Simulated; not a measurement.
# TaCO (quartet): relaxing a cheap start

Aim: relax a generated start of TaCO (quartet) and see which bonds hold.

Program: an electronic-structure code, Gaussian basis. Level of theory: UKS PBE0/def2-TZVP. These are calculated values, not measurements.

### 1 The system as given

3 atoms, charge 0, spin multiplicity 4.

Atoms are counted from 1 here; the program's logs count them from 0.

Bond lengths: Ta1–C2 2.685 Å, Ta1–O3 2.815 Å, C2–O3 1.145 Å. Angles: C2–Ta1–O3 23.9°, Ta1–C2–O3 84.5°, Ta1–O3–C2 71.7°.

The start was built by rule and, where that kept it together, relaxed with GFN2-xTB. Sticks and bond lists go by distance. No spin-orbit coupling is included. Elements past krypton take def2 core potentials. 

### 2 The run

Contents of in.yaml:

```yaml
crystal:
  periodic: [false, false, false]
  atoms:
    - {symbol: Ta, position_ang: [-0.358239, -0.052641, -0.000437]}
    - {symbol: C, position_ang: [2.313753, -0.313772, 0.005130]}
    - {symbol: O, position_ang: [2.314638, 0.830897, 0.001091]}
basis:
  gaussian: {orbitals: def2-TZVP}
magnetization: {spin_polarized: true, initial_magnetization: 3}
hamiltonian: {xc: pbe0}
relax: {f_tol: 0.004, max_steps: 80}
```

Run with:

```sh
$ dft run in.yaml --threads 1 --pin off --events-out ev --progress --plain --max-ram 2176MiB
```

The log of the run:

```text
Functional definition: PBE0
  name "PBE0"
  cite "Adamo & Barone, J. Chem. Phys. 110, 6158 (1999) doi:10.1063/1.478522"
  cite "Perdew, Burke & Ernzerhof, Phys. Rev. Lett. 77, 3865 (1996) doi:10.1103/PhysRevLett.77.3865"
  parent pbe
  parameter a = 0.25
  parameter kappa = 0.804
  parameter beta = 0.06672455060314922
  exchange = (1 - a)*pbe_x(kappa = kappa, mu = beta*pi^2/3) + a*exact_x
  correlation = pbe_c(beta = beta)
739 factors; their error is unknown
mean field evaluation 1: about -4609.7189 eV, gradient 5.0e1 eV
mean field evaluation 2: about -4095.6022 eV, gradient 2.1e2 eV
mean field evaluation 4: about -4625.5536 eV, gradient 2.0e1 eV
mean field evaluation 8: about -4627.2048 eV, gradient 4.5e-1 eV
mean field evaluation 16: about -4627.2449 eV, gradient 5.4e-2 eV
mean field evaluation 32: about -4627.2462 eV, gradient 4.8e-4 eV
mean field evaluation 64: about -4627.2586 eV, gradient 3.6e-2 eV
mean field -4627.26907950 eV, -170.0490021961 hartree, gradient 6.2e-7 eV, S^2 3.767124; 6 other end points of the search recorded, 0 dependent functions left out
the calculation of the forces begins
reference -4627.26910556 eV, -170.0490031537 hartree; 15, 12 occupied and 87, 90 virtual orbitals, 739 factors
relax step   1: F+E_penalty+E_count = -4627.26907950 eV  Δ(F+E_penalty+E_count) = +0.000e0 eV  max|allowed force component| = 3.107e-1 eV/Å  Δτ_max = 0.0000 Å  (369 SCF iters, accepted)
these checks for a lower state are left out or cut short: starts, cluster_reference, orbital_swaps, neighbouring_geometries, increment
739 factors; their error is unknown
mean field -4627.30550338 eV, -170.0503407488 hartree, gradient 7.4e-6 eV, S^2 3.770067; 0 other end points of the search recorded, 0 dependent functions left out
the calculation of the forces begins
reference -4627.30552943 eV, -170.0503417061 hartree; 15, 12 occupied and 87, 90 virtual orbitals, 739 factors
relax step   2: F+E_penalty+E_count = -4627.30550338 eV  Δ(F+E_penalty+E_count) = -3.642e-2 eV  max|allowed force component| = 1.207e0 eV/Å  Δτ_max = 0.0934 Å  (96 SCF iters, accepted)
these checks for a lower state are left out or cut short: starts, cluster_reference, orbital_swaps, neighbouring_geometries, increment
739 factors; their error is unknown
mean field evaluation 96: about -4625.5398 eV, gradient 6.5e1 eV
mean field -4627.52878342 eV, -170.0585461389 hartree, gradient 7.4e-6 eV, S^2 4.176101; 0 other end points of the search recorded, 0 dependent functions left out
the calculation of the forces begins
reference -4627.52880939 eV, -170.0585470933 hartree; 15, 12 occupied and 87, 90 virtual orbitals, 739 factors
relax step   3: F+E_penalty+E_count = -4627.52878342 eV  Δ(F+E_penalty+E_count) = -2.233e-1 eV  max|allowed force component| = 3.250e0 eV/Å  Δτ_max = 0.1930 Å  (101 SCF iters, accepted)
these checks for a lower state are left out or cut short: starts, cluster_reference, orbital_swaps, neighbouring_geometries, increment
739 factors; their error is unknown
mean field evaluation 128: about -4628.0208 eV, gradient 7.5e-6 eV
mean field -4628.02083632 eV, -170.0766287495 hartree, gradient 7.5e-6 eV, S^2 4.134587; 0 other end points of the search recorded, 0 dependent functions left out
the calculation of the forces begins
reference -4628.02086201 eV, -170.0766296936 hartree; 15, 12 occupied and 87, 90 virtual orbitals, 739 factors
relax step   4: F+E_penalty+E_count = -4628.02083632 eV  Δ(F+E_penalty+E_count) = -4.921e-1 eV  max|allowed force component| = 4.034e0 eV/Å  Δτ_max = 0.1950 Å  (85 SCF iters, accepted)
these checks for a lower state are left out or cut short: starts, cluster_reference, orbital_swaps, neighbouring_geometries, increment
739 factors; their error is unknown
mean field -4628.40590364 eV, -170.0907797125 hartree, gradient 9.6e-6 eV, S^2 4.057737; 0 other end points of the search recorded, 0 dependent functions left out
the calculation of the forces begins
reference -4628.40592899 eV, -170.0907806442 hartree; 15, 12 occupied and 87, 90 virtual orbitals, 739 factors
relax step   5: F+E_penalty+E_count = -4628.40590364 eV  Δ(F+E_penalty+E_count) = -3.851e-1 eV  max|allowed force component| = 4.092e0 eV/Å  Δτ_max = 0.1950 Å  (92 SCF iters, accepted)
these checks for a lower state are left out or cut short: starts, cluster_reference, orbital_swaps, neighbouring_geometries, increment
739 factors; their error is unknown
mean field evaluation 160: about -4628.8012 eV, gradient 2.1e-5 eV
mean field -4628.80120509 eV, -170.1053067729 hartree, gradient 4.3e-11 eV, S^2 3.945817; 0 other end points of the search recorded, 0 dependent functions left out
the calculation of the forces begins
reference -4628.80122988 eV, -170.1053076840 hartree; 15, 12 occupied and 87, 90 virtual orbitals, 739 factors
relax step   6: F+E_penalty+E_count = -4628.80120509 eV  Δ(F+E_penalty+E_count) = -3.953e-1 eV  max|allowed force component| = 2.938e0 eV/Å  Δτ_max = 0.1993 Å  (170 SCF iters, accepted)
these checks for a lower state are left out or cut short: starts, cluster_reference, orbital_swaps, neighbouring_geometries, increment
739 factors; their error is unknown
mean field evaluation 192: about -4628.8538 eV, gradient 1.5e-7 eV
mean field -4628.85382557 eV, -170.1072405400 hartree, gradient 4.3e-6 eV, S^2 3.965523; 0 other end points of the search recorded, 0 dependent functions left out
the calculation of the forces begins
reference -4628.85385030 eV, -170.1072414487 hartree; 15, 12 occupied and 87, 90 virtual orbitals, 739 factors
relax step   7: F+E_penalty+E_count = -4628.85382557 eV  Δ(F+E_penalty+E_count) = -5.262e-2 eV  max|allowed force component| = 1.118e-1 eV/Å  Δτ_max = 0.0438 Å  (235 SCF iters, accepted)
these checks for a lower state are left out or cut short: starts, cluster_reference, orbital_swaps, neighbouring_geometries, increment
739 factors; their error is unknown
mean field evaluation 224: about -4628.8540 eV, gradient 1.3e-7 eV
mean field -4628.85395647 eV, -170.1072453504 hartree, gradient 3.8e-6 eV, S^2 3.965062; 0 other end points of the search recorded, 0 dependent functions left out
the calculation of the forces begins
reference -4628.85398119 eV, -170.1072462588 hartree; 15, 12 occupied and 87, 90 virtual orbitals, 739 factors
relax step   8: F+E_penalty+E_count = -4628.85395647 eV  Δ(F+E_penalty+E_count) = -1.309e-4 eV  max|allowed force component| = 3.466e-3 eV/Å  Δτ_max = 0.0024 Å  (233 SCF iters, accepted)
739 factors; their error is unknown
mean field evaluation 256: about -4626.3802 eV, gradient 2.0e1 eV
mean field evaluation 288: about -4628.8539 eV, gradient 1.6e-2 eV
mean field evaluation 320: about -4628.8520 eV, gradient 5.1e-1 eV
mean field evaluation 352: about -4628.8538 eV, gradient 4.0e-2 eV
mean field -4628.85395647 eV, -170.1072453504 hartree, gradient 3.8e-6 eV, S^2 3.965062; 8 other end points of the search recorded, 0 dependent functions left out
the calculation of the forces begins
reference -4628.85398119 eV, -170.1072462588 hartree; 15, 12 occupied and 87, 90 virtual orbitals, 739 factors
Total energy: -4628.85398119 eV, -170.1072462588 hartree
Atom 0 at    -0.225561    -0.375241     0.000932 Å, force     0.003466     0.001605     0.000000 eV/Å
Atom 1 at     1.700166     0.244022     0.002094 Å, force    -0.002270    -0.002082     0.000003 eV/Å
Atom 2 at     2.795547     0.595703     0.002757 Å, force    -0.001196     0.000477    -0.000004 eV/Å
Dipole moment:    -0.357877    -0.115010    -0.000216 e Å
```

Wall time 2.5 min (1 thread of Intel Xeon 6975P-C, shared host); peak memory 0.27 GiB.

Relaxation path:

| step | energy from step 1 (eV) | largest force component (eV/Å) |
| --- | --- | --- |
| 1 | 0.0000 | 0.3107 |
| 2 | -0.0364 | 1.2066 |
| 3 | -0.2597 | 3.2502 |
| 4 | -0.7518 | 4.0343 |
| 5 | -1.1368 | 4.0918 |
| 6 | -1.5321 | 2.9385 |
| 7 | -1.5847 | 0.1118 |
| 8 | -1.5849 | 0.0035 |

Bond lengths before and after, largest changes first:

```
  bond  before (Å)  after (Å)  change (Å)
Ta1–C2       2.685      2.023      -0.662
 C2–O3       1.145      1.150      +0.006
```

Mulliken charges at the end point, from the report:

```csv
atom,value (e)
Ta1,0.11
C2,-0.01
O3,-0.09
```

At the end: Bond lengths: Ta1–C2 2.023 Å, C2–O3 1.150 Å. Angles: Ta1–C2–O3 180.0°.

### 3 What came out

```
                  quantity          value
                     steps              8
             energy gained       1.585 eV
shift from the start (rms)        0.600 Å
              total energy  -4628.8540 eV
             dipole moment         1.81 D
                      ⟨S²⟩          3.965
```

**Reading.** By distance, Ta1–O3 opened. Ta1–C2 went from 2.685 to 2.023 Å. The determinant is spin-contaminated (excess 0.22). No vibrations were run, so this is a stationary point, not a proven minimum, and this spin need not be the ground state's.
